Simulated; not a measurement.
# CdAu2S2: from a guess to a relaxed structure, part 2 of 3

Where does this trial cell of CdAu2S2 go when cell and atoms are let free?

DFT PBE, scalar-relativistic, plane waves, PAW. The steps go on from the part before.

## (3) Rough relaxation on the coarse mesh

Contents of input.yaml:

```yaml
crystal:
  lattice:
    - [4.34240597, 0.0, 0.0]
    - [0.0, 4.34240597, 0.0]
    - [0.0, 0.0, 5.83494765]
  atoms:
    - { symbol: Cd, position: [0.0, 0.0, 0.0] }
    - { symbol: S, position: [0.5, 0.0, 0.5] }
    - { symbol: S, position: [0.0, 0.5, 0.5] }
    - { symbol: Au, position: [0.5, 0.5, 0.70531934] }
    - { symbol: Au, position: [0.5, 0.5, 0.29468066] }
basis:
  ecutwfc: 420
kpoints:
  mp_grid: { grid: [4, 4, 4] }
hamiltonian:
  xc: pbe
scf:
  occupations: { method: gaussian, width: 0.1 }
  lower_state_search: "off"
output:
  forces: true
  stress: true
  eigenvalues: true
relax:
  adjacent_minimum: "off"
  f_tol: 0.04
  max_steps: 70
  cell: { stress_tol: 0.4 }
```

On the command line:

```bash
$ dft run input.yaml --threads 1 --pin off --max-ram 2048MiB --backend cpu --events-out ev --progress --plain --runs-dir out
```

What it wrote:

```text
Warning: RAYON_NUM_THREADS=1 ignored (pool sized by the plan → 1); use --threads N
Engine: dft, aarch64-unknown-linux-gnu
Pseudopotentials: kind: paw
Pseudopotential: Cd, paw, valence charge 20, recommended cutoff 420 eV (normal), Cd.paw
Pseudopotential: S, paw, valence charge 6, recommended cutoff 420 eV (normal), S.paw
Pseudopotential: Au, paw, valence charge 19, recommended cutoff 420 eV (normal), Au.paw
Functional definition: PBE
  parameter kappa = 0.804
  parameter beta = 0.06672455060314922
  exchange = pbe_x(kappa = kappa, mu = beta*pi^2/3)
  correlation = pbe_c(beta = beta)
Crystal: 5 atoms, lattice volume = 110.027 Å³
Basis set: ecut = 420 eV, 2155 PW (Γ), exchange–correlation on 60×60×80 points (8 copies of the dense FFT grid, shifted against one another)
Bands: 42, of which v1, the nominal top of the filled ones, is band 35 counted from 1 (34 counted from 0)
Symmetry: 16 space group operations
Space group: P4/mmm (ITA 123), of the structure as read, at distance tolerance 4.8e-5 Å
k-points: 18 of 64
Non-local potential: Cd, projectors of the file, l = 0: 3, l = 1: 2, l = 2: 2, l = 3: 1
Non-local potential: S, projectors of the file, l = 0: 2, l = 1: 2, l = 2: 2
Non-local potential: Au, projectors of the file, l = 0: 3, l = 1: 2, l = 2: 2, l = 3: 1
PAW form: soft (Blöchl's): semilocal exchange-correlation on the pseudo side does not see the compensation charge
PAW one-centre angular grid: Cd, 590 points (default); XC on 64 Gauss nodes
PAW one-centre angular grid: S, 110 points (default); XC on 64 Gauss nodes
PAW one-centre angular grid: Au, 590 points (default); XC on 64 Gauss nodes
Initial density: superposition of atomic densities (neutral atoms: chi_scale 0, normalization atom), corrected by the library's trained network
Initial wavefunctions: pseudopotential atomic-orbital guess
Functional: x = pbe(κ = 0.804, μ = 0.2195149727645171), c = pbe(β = 0.06672455060314922)
SCF iter   1: F=—  HF=-36352.912971 eV  |F-HF|=—  |Δ(HF+E_count)|=         —  Δρ=6.73e-3  dr2=1.02e-1  ethr=1.77e-3  ⟨swp⟩=6.4  Hψ=2998  notcnv=0  defer=3
preconditioner: auto → Kerker (q_TF=auto, 2.530 Å⁻¹)  [metal: Δε(μ)=0.027 eV  Ē_g=9.373 eV  σ=0.100 eV  W_gap=0.15  n_scr=28 (ndim 8)  ℏωp=24.0 eV  f_vac=0.006  D(μ)=6.17/eV (n_scr^D=56)]
SCF iter   2: F=—  HF=-36352.903131 eV  |F-HF|=—  |Δ(HF+E_count)|=   9.84e-3  Δρ=2.90e-3  dr2=2.30e-2  ethr=1.45e-4  ⟨swp⟩=1.0  Hψ=900  notcnv=0  defer=5
SCF iter   3: F=—  HF=-36352.900530 eV  |F-HF|=—  |Δ(HF+E_count)|=   2.60e-3  Δρ=8.29e-4  dr2=1.53e-3  ethr=3.28e-5  ⟨swp⟩=1.0  Hψ=731  notcnv=0  defer=5
SCF iter   4: F=—  HF=-36352.900504 eV  |F-HF|=—  |Δ(HF+E_count)|=   2.62e-5  Δρ=3.10e-4  dr2=1.79e-4  ethr=2.18e-6  ⟨swp⟩=2.0  Hψ=931  notcnv=0  defer=5
SCF iter   5: F=—  HF=-36352.900507 eV  |F-HF|=—  |Δ(HF+E_count)|=   2.54e-6  Δρ=1.31e-4  dr2=2.84e-5  ethr=2.56e-7  ⟨swp⟩=2.1  Hψ=1100  notcnv=0  defer=5
SCF iter   6: F=—  HF=-36352.900722 eV  |F-HF|=—  |Δ(HF+E_count)|=   2.15e-4  Δρ=5.98e-5  dr2=3.88e-6  ethr=4.06e-8  ⟨swp⟩=2.0  Hψ=1300  notcnv=0  defer=5
SCF iter   7: F=—  HF=-36352.900722 eV  |F-HF|=—  |Δ(HF+E_count)|=   2.55e-7  Δρ=2.06e-5  dr2=9.53e-7  ethr=5.54e-9  ⟨swp⟩=2.0  Hψ=1240  notcnv=0  defer=5
SCF iter   8: F=-36352.900722 eV  HF=-36352.900722 eV  |F-HF|=1.73e-8  |Δ(HF+E_count)|=   1.45e-7  Δρ=5.67e-6  dr2=6.62e-8  ethr=1.43e-10  ⟨swp⟩=7.7  Hψ=3311  notcnv=0
SCF 1 converged in 8 iterations: F = -36352.900722 eV  dr2 = 6.62e-8
relax step   1: F+E_penalty+E_count = -36352.90072221 eV  Δ(F+E_penalty+E_count) = +0.000e0 eV  max|allowed force component| = 6.530e0 eV/Å  Δτ_max = 0.0000 Å  P = +10.762 GPa  Ω = 110.027 Å³  (8 SCF iters, dr2 threshold 1.00e-7 eV, accepted)
Crystal: 5 atoms, lattice volume = 110.959 Å³
Basis set: ecut = 420 eV, 2147 PW (Γ), exchange–correlation on 60×60×80 points (8 copies of the dense FFT grid, shifted against one another)
Initial density: handed on by an earlier stage of this run
Initial wavefunctions: those handed on with the density
iter 1 solved again at ethr=6.83e-4 eV; its pass at ethr=3.10e-3 eV (dr2=4.78e-1 eV) is discarded
SCF iter   1: F=—  HF=-36354.510637 eV  |F-HF|=—  |Δ(HF+E_count)|=         —  Δρ=1.55e-2  dr2=4.80e-1  ethr=6.83e-4  ⟨swp⟩=1.3  Hψ=3763  notcnv=0
preconditioner: auto → Kerker (q_TF=auto, 2.527 Å⁻¹)  [metal: Δε(μ)=0.047 eV  Ē_g=9.035 eV  σ=0.100 eV  W_gap=0.26  n_scr=28 (ndim 8)  ℏωp=23.9 eV  f_vac=0.005  D(μ)=2.97/eV (n_scr^D=20)]
SCF iter   2: F=—  HF=-36354.431865 eV  |F-HF|=—  |Δ(HF+E_count)|=   7.88e-2  Δρ=8.54e-3  dr2=1.76e-1  ethr=6.83e-4  ⟨swp⟩=1.8  Hψ=802  notcnv=0
SCF iter   3: F=—  HF=-36354.395070 eV  |F-HF|=—  |Δ(HF+E_count)|=   3.68e-2  Δρ=1.44e-3  dr2=6.34e-3  ethr=2.51e-4  ⟨swp⟩=2.0  Hψ=1175  notcnv=0
SCF iter   4: F=—  HF=-36354.393942 eV  |F-HF|=—  |Δ(HF+E_count)|=   1.13e-3  Δρ=5.18e-4  dr2=6.89e-4  ethr=9.06e-6  ⟨swp⟩=1.3  Hψ=906  notcnv=0  defer=1
SCF iter   5: F=—  HF=-36354.393823 eV  |F-HF|=—  |Δ(HF+E_count)|=   1.19e-4  Δρ=1.76e-4  dr2=7.22e-5  ethr=9.84e-7  ⟨swp⟩=2.0  Hψ=1084  notcnv=0  defer=1
SCF iter   6: F=—  HF=-36354.394058 eV  |F-HF|=—  |Δ(HF+E_count)|=   2.35e-4  Δρ=5.91e-5  dr2=4.15e-6  ethr=1.03e-7  ⟨swp⟩=2.1  Hψ=1287  notcnv=0  defer=1
SCF iter   7: F=—  HF=-36354.394059 eV  |F-HF|=—  |Δ(HF+E_count)|=   7.02e-7  Δρ=2.38e-5  dr2=8.85e-7  ethr=7.14e-10  ⟨swp⟩=8.4  Hψ=3068  notcnv=0
SCF iter   8: F=-36354.394059 eV  HF=-36354.394059 eV  |F-HF|=3.48e-8  |Δ(HF+E_count)|=   5.41e-7  Δρ=7.32e-6  dr2=1.09e-7  ethr=7.14e-10  ⟨swp⟩=5.0  Hψ=2746  notcnv=0
SCF 2 converged in 8 iterations: F = -36354.394059 eV  dr2 = 1.09e-7
relax step   2: F+E_penalty+E_count = -36354.39405916 eV  Δ(F+E_penalty+E_count) = -1.493e0 eV  max|allowed force component| = 1.998e0 eV/Å  Δτ_max = 0.1947 Å  P = -0.209 GPa  Ω = 110.959 Å³  energy of the carried Pulay correction = -2.326e-4 eV  (8 SCF iters, dr2 threshold 5.00e-7 eV, accepted)
Crystal: 5 atoms, lattice volume = 104.693 Å³
Basis set: ecut = 420 eV, 2083 PW (Γ), exchange–correlation on 60×60×80 points (8 copies of the dense FFT grid, shifted against one another)
iter 1 solved again at ethr=4.62e-4 eV; its pass at ethr=3.10e-3 eV (dr2=3.23e-1 eV) is discarded
SCF iter   1: F=—  HF=-36354.793384 eV  |F-HF|=—  |Δ(HF+E_count)|=         —  Δρ=1.26e-2  dr2=3.19e-1  ethr=4.62e-4  ⟨swp⟩=1.3  Hψ=3501  notcnv=0
preconditioner: auto → Kerker (q_TF=auto, 2.551 Å⁻¹)  [metal: Δε(μ)=0.096 eV  Ē_g=9.187 eV  σ=0.100 eV  W_gap=0.46  n_scr=28 (ndim 8)  ℏωp=24.6 eV  f_vac=0.003  D(μ)=2.12/eV (n_scr^D=14)]
SCF iter   2: F=—  HF=-36354.745054 eV  |F-HF|=—  |Δ(HF+E_count)|=   4.83e-2  Δρ=5.71e-3  dr2=4.77e-2  ethr=4.56e-4  ⟨swp⟩=1.8  Hψ=804  notcnv=0
SCF iter   3: F=—  HF=-36354.737455 eV  |F-HF|=—  |Δ(HF+E_count)|=   7.60e-3  Δρ=1.66e-3  dr2=3.45e-3  ethr=6.81e-5  ⟨swp⟩=2.0  Hψ=1033  notcnv=0
SCF iter   4: F=—  HF=-36354.737314 eV  |F-HF|=—  |Δ(HF+E_count)|=   1.41e-4  Δρ=5.06e-4  dr2=4.39e-4  ethr=4.93e-6  ⟨swp⟩=2.0  Hψ=1001  notcnv=0
SCF iter   5: F=—  HF=-36354.737525 eV  |F-HF|=—  |Δ(HF+E_count)|=   2.11e-4  Δρ=1.28e-4  dr2=2.72e-5  ethr=6.28e-7  ⟨swp⟩=2.4  Hψ=1044  notcnv=0
SCF iter   6: F=—  HF=-36354.737529 eV  |F-HF|=—  |Δ(HF+E_count)|=   3.71e-6  Δρ=5.20e-5  dr2=3.63e-6  ethr=3.88e-8  ⟨swp⟩=2.1  Hψ=1110  notcnv=0
SCF iter   7: F=—  HF=-36354.737529 eV  |F-HF|=—  |Δ(HF+E_count)|=   5.67e-8  Δρ=2.02e-5  dr2=9.69e-7  ethr=7.14e-10  ⟨swp⟩=6.8  Hψ=3038  notcnv=0
SCF iter   8: F=-36354.737529 eV  HF=-36354.737529 eV  |F-HF|=2.62e-8  |Δ(HF+E_count)|=   2.08e-7  Δρ=8.61e-6  dr2=1.61e-7  ethr=7.14e-10  ⟨swp⟩=4.4  Hψ=2514  notcnv=0
SCF 3 converged in 8 iterations: F = -36354.737529 eV  dr2 = 1.61e-7
relax step   3: F+E_penalty+E_count = -36354.73752909 eV  Δ(F+E_penalty+E_count) = -3.435e-1 eV  max|allowed force component| = 7.914e-2 eV/Å  Δτ_max = 0.1445 Å  P = +1.349 GPa  Ω = 104.693 Å³  energy of the carried Pulay correction = +1.370e-3 eV  (8 SCF iters, dr2 threshold 5.00e-7 eV, accepted)
[... from here on, the SCF cycles and remarks between the steps are left out ...]
relax step   4: F+E_penalty+E_count = -36354.77127327 eV  Δ(F+E_penalty+E_count) = -3.374e-2 eV  max|allowed force component| = 6.480e-1 eV/Å  Δτ_max = 0.0112 Å  P = +0.424 GPa  Ω = 105.539 Å³  energy of the carried Pulay correction = +1.148e-3 eV  (7 SCF iters, dr2 threshold 5.00e-7 eV, accepted)
relax step   5: F+E_penalty+E_count = -36354.91724087 eV  Δ(F+E_penalty+E_count) = -1.460e-1 eV  max|allowed force component| = 1.155e0 eV/Å  Δτ_max = 0.0284 Å  P = -0.233 GPa  Ω = 104.685 Å³  energy of the carried Pulay correction = +1.372e-3 eV  (7 SCF iters, dr2 threshold 5.00e-7 eV, accepted)
relax step   6: F+E_penalty+E_count = -36355.22231021 eV  Δ(F+E_penalty+E_count) = -3.051e-1 eV  max|allowed force component| = 1.325e0 eV/Å  Δτ_max = 0.0529 Å  P = -0.005 GPa  Ω = 101.954 Å³  energy of the carried Pulay correction = +2.100e-3 eV  (7 SCF iters, dr2 threshold 5.00e-7 eV, accepted)
relax step   7: F+E_penalty+E_count = -36355.62527498 eV  Δ(F+E_penalty+E_count) = -4.030e-1 eV  max|allowed force component| = 6.363e-1 eV/Å  Δτ_max = 0.0977 Å  P = +0.890 GPa  Ω = 98.053 Å³  energy of the carried Pulay correction = +3.173e-3 eV  (7 SCF iters, dr2 threshold 5.00e-7 eV, accepted)
relax step   8: F+E_penalty+E_count = -36355.76348633 eV  Δ(F+E_penalty+E_count) = -1.382e-1 eV  max|allowed force component| = 2.392e-1 eV/Å  Δτ_max = 0.0843 Å  P = +2.249 GPa  Ω = 95.745 Å³  energy of the carried Pulay correction = +3.827e-3 eV  (7 SCF iters, dr2 threshold 5.00e-7 eV, accepted)
relax step   9: F+E_penalty+E_count = -36355.78327153 eV  Δ(F+E_penalty+E_count) = -1.979e-2 eV  max|allowed force component| = 2.677e-1 eV/Å  Δτ_max = 0.0040 Å  P = +0.688 GPa  Ω = 96.175 Å³  energy of the carried Pulay correction = +3.705e-3 eV  (7 SCF iters, dr2 threshold 5.00e-7 eV, accepted)
relax step  10: F+E_penalty+E_count = -36355.78852792 eV  Δ(F+E_penalty+E_count) = -5.256e-3 eV  max|allowed force component| = 3.259e-2 eV/Å  Δτ_max = 0.0196 Å  P = -1.238 GPa  Ω = 99.012 Å³  energy of the carried Pulay correction = +2.906e-3 eV  (8 SCF iters, dr2 threshold 5.00e-7 eV, accepted)
relax step  11: F+E_penalty+E_count = -36355.79493193 eV  Δ(F+E_penalty+E_count) = -6.404e-3 eV  max|allowed force component| = 9.313e-4 eV/Å  Δτ_max = 0.0069 Å  P = +0.312 GPa  Ω = 97.163 Å³  energy of the carried Pulay correction = +3.424e-3 eV  (7 SCF iters, dr2 threshold 5.00e-7 eV, accepted)
relax step  12: F+E_penalty+E_count = -36355.81518733 eV  Δ(F+E_penalty+E_count) = -2.026e-2 eV  max|allowed force component| = 4.189e-3 eV/Å  Δτ_max = 0.0000 Å  P = +0.726 GPa  Ω = 97.163 Å³  stress off target by 1.58e0 GPa  SCF on the basis re-selected at this cell (its energy is not comparable with the rows above)  (6 SCF iters)
relax step  13: F+E_penalty+E_count = -36355.82341065 eV  Δ(F+E_penalty+E_count) = -8.223e-3 eV  max|allowed force component| = 2.634e-2 eV/Å  Δτ_max = 0.0092 Å  P = +0.257 GPa  Ω = 97.634 Å³  energy of the carried Pulay correction = -1.441e-4 eV  (6 SCF iters, dr2 threshold 5.00e-7 eV, accepted)
relax step  14: F+E_penalty+E_count = -36355.82792788 eV  Δ(F+E_penalty+E_count) = -4.517e-3 eV  max|allowed force component| = 2.076e-2 eV/Å  Δτ_max = 0.0071 Å  P = +0.099 GPa  Ω = 97.754 Å³  energy of the carried Pulay correction = -2.079e-4 eV  (6 SCF iters, dr2 threshold 5.00e-7 eV, accepted)
iter 1 solved again at ethr=5.41e-8 eV; its pass at ethr=3.10e-3 eV (dr2=3.79e-5 eV) is discarded
SCF iter   1: F=—  HF=-36355.827880 eV  |F-HF|=—  |Δ(HF+E_count)|=         —  Δρ=1.47e-4  dr2=1.04e-6  ethr=5.41e-8  ⟨swp⟩=3.0  Hψ=4702  notcnv=0
preconditioner: auto → Kerker (q_TF=auto, 2.581 Å⁻¹)  [metal: Δε(μ)=0.062 eV  Ē_g=9.237 eV  σ=0.100 eV  W_gap=0.34  n_scr=36 (ndim 8)  ℏωp=25.5 eV  f_vac=0.008  D(μ)=3.31/eV (n_scr^D=28)]
SCF iter   2: F=—  HF=-36355.828046 eV  |F-HF|=—  |Δ(HF+E_count)|=   1.66e-4  Δρ=7.47e-5  dr2=3.10e-7  ethr=1.49e-9  ⟨swp⟩=2.4  Hψ=1088  notcnv=0
SCF iter   3: F=—  HF=-36355.828088 eV  |F-HF|=—  |Δ(HF+E_count)|=   4.24e-5  Δρ=3.52e-6  dr2=2.46e-8  ethr=4.43e-10  ⟨swp⟩=2.2  Hψ=1132  notcnv=0
SCF iter   4: F=—  HF=-36355.828088 eV  |F-HF|=—  |Δ(HF+E_count)|=   4.01e-9  Δρ=2.01e-6  dr2=8.62e-9  ethr=3.52e-11  ⟨swp⟩=2.2  Hψ=1030  notcnv=0
SCF iter   5: F=-36355.828088 eV  HF=-36355.828088 eV  |F-HF|=8.73e-11  |Δ(HF+E_count)|=   7.02e-9  Δρ=6.45e-7  dr2=4.32e-10  ethr=4.57e-12  ⟨swp⟩=4.8  Hψ=2571  notcnv=0
SCF 15 converged in 5 iterations: F = -36355.828088 eV  dr2 = 4.32e-10
relax step  15: F+E_penalty+E_count = -36355.82808810 eV  Δ(F+E_penalty+E_count) = -1.602e-4 eV  max|allowed force component| = 2.065e-2 eV/Å  Δτ_max = 0.0000 Å  P = +0.096 GPa  Ω = 97.754 Å³  stress off target by 1.96e-1 GPa  SCF on the basis re-selected at this cell (its energy is not comparable with the rows above)  (5 SCF iters)
basis re-selected at this cell: Δ(F+E_penalty+E_count) = -1.602e-4 eV, ΔP = -0.003 GPa vs the last step (what re-selecting the basis moved, of the pressure what is left beyond the Pulay correction that the steps carried, after the strain that the cell walked since its last selection, with what the two solves' SCF thresholds leave and, on support functions, any second-order correction that the steps lacked; it is no measure of the basis error at this ecutwfc). This SCF's stress stands 1.96e-1 GPa from its target on what of the cell is left free (relax.cell.stress_tol is 4.00e-1 GPa) and its largest allowed force component is 2.07e-2 eV/Å (relax.f_tol is 4.00e-2 eV/Å): within both
SCF converged after 5 iterations
Free energy (F): -36355.828088 eV
Harris-Foulkes:  -36355.828088 eV  (|F-HF|=8.73e-11)
Internal energy: -36355.811524 eV  (E = F + TS)
E sigma→0 (E₀):  -36355.819806 eV
Entropy (-TS):   -0.016564 eV (-3.313 meV/atom)
Fermi energy:    13.015234 eV
--- Per-component energies (eV) ---
  E_band       = -1045.715229
  E_kinetic    = 1922.212187
  E_local      = -9445.421213  (includes V_loc(G=0)·N_el)
  E_nonlocal   = 240.849607
  E_hartree    = 4226.982242
  E_xc         = -823.958902
  E_vxc        = -942.940721  (∫ρ·V_xc dr)
  E_paw        = -24697.437720  (= ΣΔE_a)
  E_vpaw       = -1274.381488  (= ΣTr[D̂ρ^β])
  E_aug_tail   = 0.002890  (compensation charges beyond the density's cutoff)
  E_ewald      = -7779.040614
  E_smearing   = -0.016564  (= −TS)
  E_closure    = 0.000000  (closes the sum)
  Σ components = -36355.828088   (vs F -36355.828088, Δ=0.00e0)
--- Forces (eV/Å), atoms counted from 1 ---
  atom   1  Cd     0.00000000    -0.00000000     0.00000000
  atom   2  S      0.00000000    -0.00000000     0.00000000
  atom   3  S      0.00000000    -0.00000000     0.00000000
  atom   4  Au     0.00000000     0.00000000    -0.02065449
  atom   5  Au     0.00000000     0.00000000     0.02065449
  max |Σ_I F_I| component: 1.97e-30 eV/Å
--- Stress (GPa, compression-positive) ---
        0.045749       0.000000       0.000000
        0.000000       0.045749       0.000000
        0.000000       0.000000       0.196399
  P = ⅓ Tr σ = 0.0960 GPa (0.960 kbar)
--- Band table (eV; the first three rows and the last of 18) ---
  k-point 0: bands = ["-92.3642", "-92.3590", "-89.6665", "-50.7529", "-50.7143", "-50.7143", "-43.9524", "-43.8340", "-43.7828", "-43.7828", "-43.7722", "-43.7722", "-2.7371", "2.7743", "4.1190", "4.1539", "4.3502", "4.4283", "4.4283", "5.8225", "6.2471", "7.3071", "7.3071", "7.9208", "8.4291", "8.8993", "9.0502", "9.3265", "9.3265", "9.4868", "9.5741", "9.6357", "9.6357", "12.9906", "14.5780", "14.9441", "14.9441", "15.3947", "17.4641", "18.1695", "18.1695", "19.8647"]
  k-point 1: bands = ["-92.3642", "-92.3590", "-89.6665", "-50.7529", "-50.7143", "-50.7143", "-43.9523", "-43.8341", "-43.7828", "-43.7828", "-43.7722", "-43.7722", "-2.7302", "2.7800", "4.1070", "4.1401", "4.3503", "4.4282", "4.4282", "5.1771", "7.2306", "7.3977", "7.3977", "8.0006", "8.4271", "8.7980", "8.7980", "8.9235", "8.9419", "9.4816", "9.5791", "10.1380", "10.1380", "12.8675", "12.9662", "14.9731", "14.9731", "16.5849", "17.5004", "17.5004", "18.1914", "20.7011"]
  k-point 2: bands = ["-92.3642", "-92.3590", "-89.6665", "-50.7530", "-50.7143", "-50.7143", "-43.9522", "-43.8341", "-43.7828", "-43.7828", "-43.7722", "-43.7722", "-2.7232", "2.7857", "4.0950", "4.1205", "4.3503", "4.4281", "4.4281", "4.8986", "7.5212", "7.5212", "7.8683", "8.2538", "8.4253", "8.4696", "8.4696", "8.7621", "8.9477", "9.4769", "9.5836", "10.4105", "10.4105", "11.8074", "12.9415", "15.0093", "15.0093", "16.8149", "17.0556", "17.0556", "19.1903", "20.9159"]
  k-point 17: bands = ["-92.3641", "-92.3589", "-89.6664", "-50.7527", "-50.7159", "-50.7159", "-43.9515", "-43.8336", "-43.7868", "-43.7868", "-43.7762", "-43.7762", "0.0114", "0.0114", "3.9546", "4.2901", "4.2901", "4.5172", "4.6892", "5.0678", "6.0223", "7.5033", "7.5033", "7.6868", "7.8678", "8.9001", "9.7266", "9.8473", "9.8600", "9.8600", "9.9220", "9.9220", "10.3771", "12.0733", "14.7965", "15.2763", "15.2763", "16.1054", "16.2517", "16.4576", "16.6116", "17.3633"]
--- Relaxed structure (13 steps of the walk, 13 accepted, 2 SCFs on fresh bases) ---
  F+E_penalty+E_count = -36355.82808810 eV   max|allowed force component| = 2.065e-2 eV/Å   (the final SCF, on the basis selected at the relaxed cell)
  cell:  # Å, volume = 97.7543 Å³
    - [3.692321936287377, 9.599184258795234e-33, 0.0]
    - [9.599184258795234e-33, 3.692321936287377, 0.0]
    - [0.0, 0.0, 7.17029215588941]
  atoms:
    - { symbol: Cd, position: [-1.294817807846088e-34, 4.0583518513188984e-35, -1.4864944640735612e-19] }
    - { symbol: S, position: [0.5, 1.9490483811030478e-36, 0.5] }
    - { symbol: S, position: [8.662437249346765e-36, 0.5, 0.5] }
    - { symbol: Au, position: [0.5, 0.5, 0.8109430076629697] }
    - { symbol: Au, position: [0.5, 0.5, 0.18905699233703016] }
```

Run time: 84 s. Hardware: 1 thread of Arm Neoverse V1, shared host; peak memory 0.4 GiB.

The steps of the relaxation:

| step | energy from step 1 (eV/cell) | largest force component (eV/Å) | pressure (GPa) | volume (Å³) |
| --- | --- | --- | --- | --- |
| 1 | 0.0000 | 6.5297 | 10.76 | 110.03 |
| 2 | -1.4933 | 1.9982 | -0.21 | 110.96 |
| 3 | -1.8368 | 0.0791 | 1.35 | 104.69 |
| 4 | -1.8706 | 0.6480 | 0.42 | 105.54 |
| 5 | -2.0165 | 1.1549 | -0.23 | 104.68 |
| 6 | -2.3216 | 1.3247 | -0.01 | 101.95 |
| 7 | -2.7246 | 0.6363 | 0.89 | 98.05 |
| 8 | -2.8628 | 0.2392 | 2.25 | 95.75 |
| 9 | -2.8826 | 0.2677 | 0.69 | 96.17 |
| 10 | -2.8878 | 0.0326 | -1.24 | 99.01 |
| 11 | -2.8942 | 0.0009 | 0.31 | 97.16 |
| 12 | -2.9145 | 0.0042 | 0.73 | 97.16 |
| 13 | -2.9227 | 0.0263 | 0.26 | 97.63 |
| 14 | -2.9272 | 0.0208 | 0.10 | 97.75 |
| 15 | -2.9274 | 0.0207 | 0.10 | 97.75 |

Step 1 is the start. Steps 12, 15 each repeat the geometry before them on a plane-wave basis chosen anew, so the energy can jump there without any move.

|  | before | after | change |
| --- | --- | --- | --- |
| a (Å) | 4.342 | 3.692 | -15.0 % |
| b (Å) | 4.342 | 3.692 | -15.0 % |
| c (Å) | 5.835 | 7.170 | +22.9 % |
| volume (Å³/atom) | 22.01 | 19.55 | -11.2 % |
| shortest distance (Å) | 2.396 | 2.611 | +9.0 % |
| space group (0.01 Å) | P4/mmm | P4/mmm | same |

Forces and stress were held to the start's 16 operations: a distortion of lower symmetry was not tested.

## (4) Coarse relaxation, continued

The end of the coarse run is made exact in the group found at a tolerance of 0.06 Å and reduced to its primitive cell.

Contents of input.yaml:

```yaml
crystal:
  lattice:
    - [3.6923219363, 0.0, 0.0]
    - [0.0, 3.6923219363, 0.0]
    - [0.0, 0.0, 7.1702921559]
  atoms:
    - { symbol: Cd, position: [0.0, 0.0, 0.0] }
    - { symbol: S, position: [0.5, 0.0, 0.5] }
    - { symbol: S, position: [0.0, 0.5, 0.5] }
    - { symbol: Au, position: [0.5, 0.5, 0.8109430077] }
    - { symbol: Au, position: [0.5, 0.5, 0.1890569923] }
basis:
  ecutwfc: 420
kpoints:
  mp_grid: { grid: [6, 6, 4] }
hamiltonian:
  xc: pbe
scf:
  occupations: { method: gaussian, width: 0.1 }
  lower_state_search: "off"
output:
  forces: true
  stress: true
  eigenvalues: true
relax:
  adjacent_minimum: "off"
  f_tol: 0.04
  max_steps: 70
  cell: { stress_tol: 0.4 }
```

On the command line:

```bash
$ dft run input.yaml --threads 1 --pin off --max-ram 2048MiB --backend cpu --events-out ev --progress --plain --runs-dir out
```

What it wrote (excerpt; [...] marks lines left out):

```text
[...]
relax step   4: F+E_penalty+E_count = -36355.77670073 eV  Δ(F+E_penalty+E_count) = +1.092e-4 eV  max|allowed force component| = 2.881e-4 eV/Å  Δτ_max = 0.0000 Å  P = +0.007 GPa  Ω = 97.340 Å³  stress off target by 9.42e-3 GPa  SCF on the basis re-selected at this cell (its energy is not [...]
SCF converged after 6 iterations
Free energy (F): -36355.776701 eV
[...]
E sigma→0 (E₀):  -36355.772880 eV
[...]
    - [3.8592365325943713e-35, 3.6886933285609276, 1.929618266297186e-34]
    - [5.545879231813035e-33, 3.74721569717097e-34, 7.153942100858436]
  atoms:
    - { symbol: Cd, position: [-2.3830375904219007e-33, -2.643880347929563e-34, 0.0] }
    - { symbol: S, position: [0.5, 4.212359919319959e-34, 0.5000000000000001] }
    - { symbol: S, position: [3.0177033499599557e-33, 0.5, 0.5000000000000001] }
    - { symbol: Au, position: [0.5, 0.5, 0.8090810156218374] }
    - { symbol: Au, position: [0.5, 0.5, 0.19091898437816257] }
```

Wall time 31 s (1 thread of Arm Neoverse V1, shared host); peak memory 0.41 GiB.

[end of part 2 of 3]
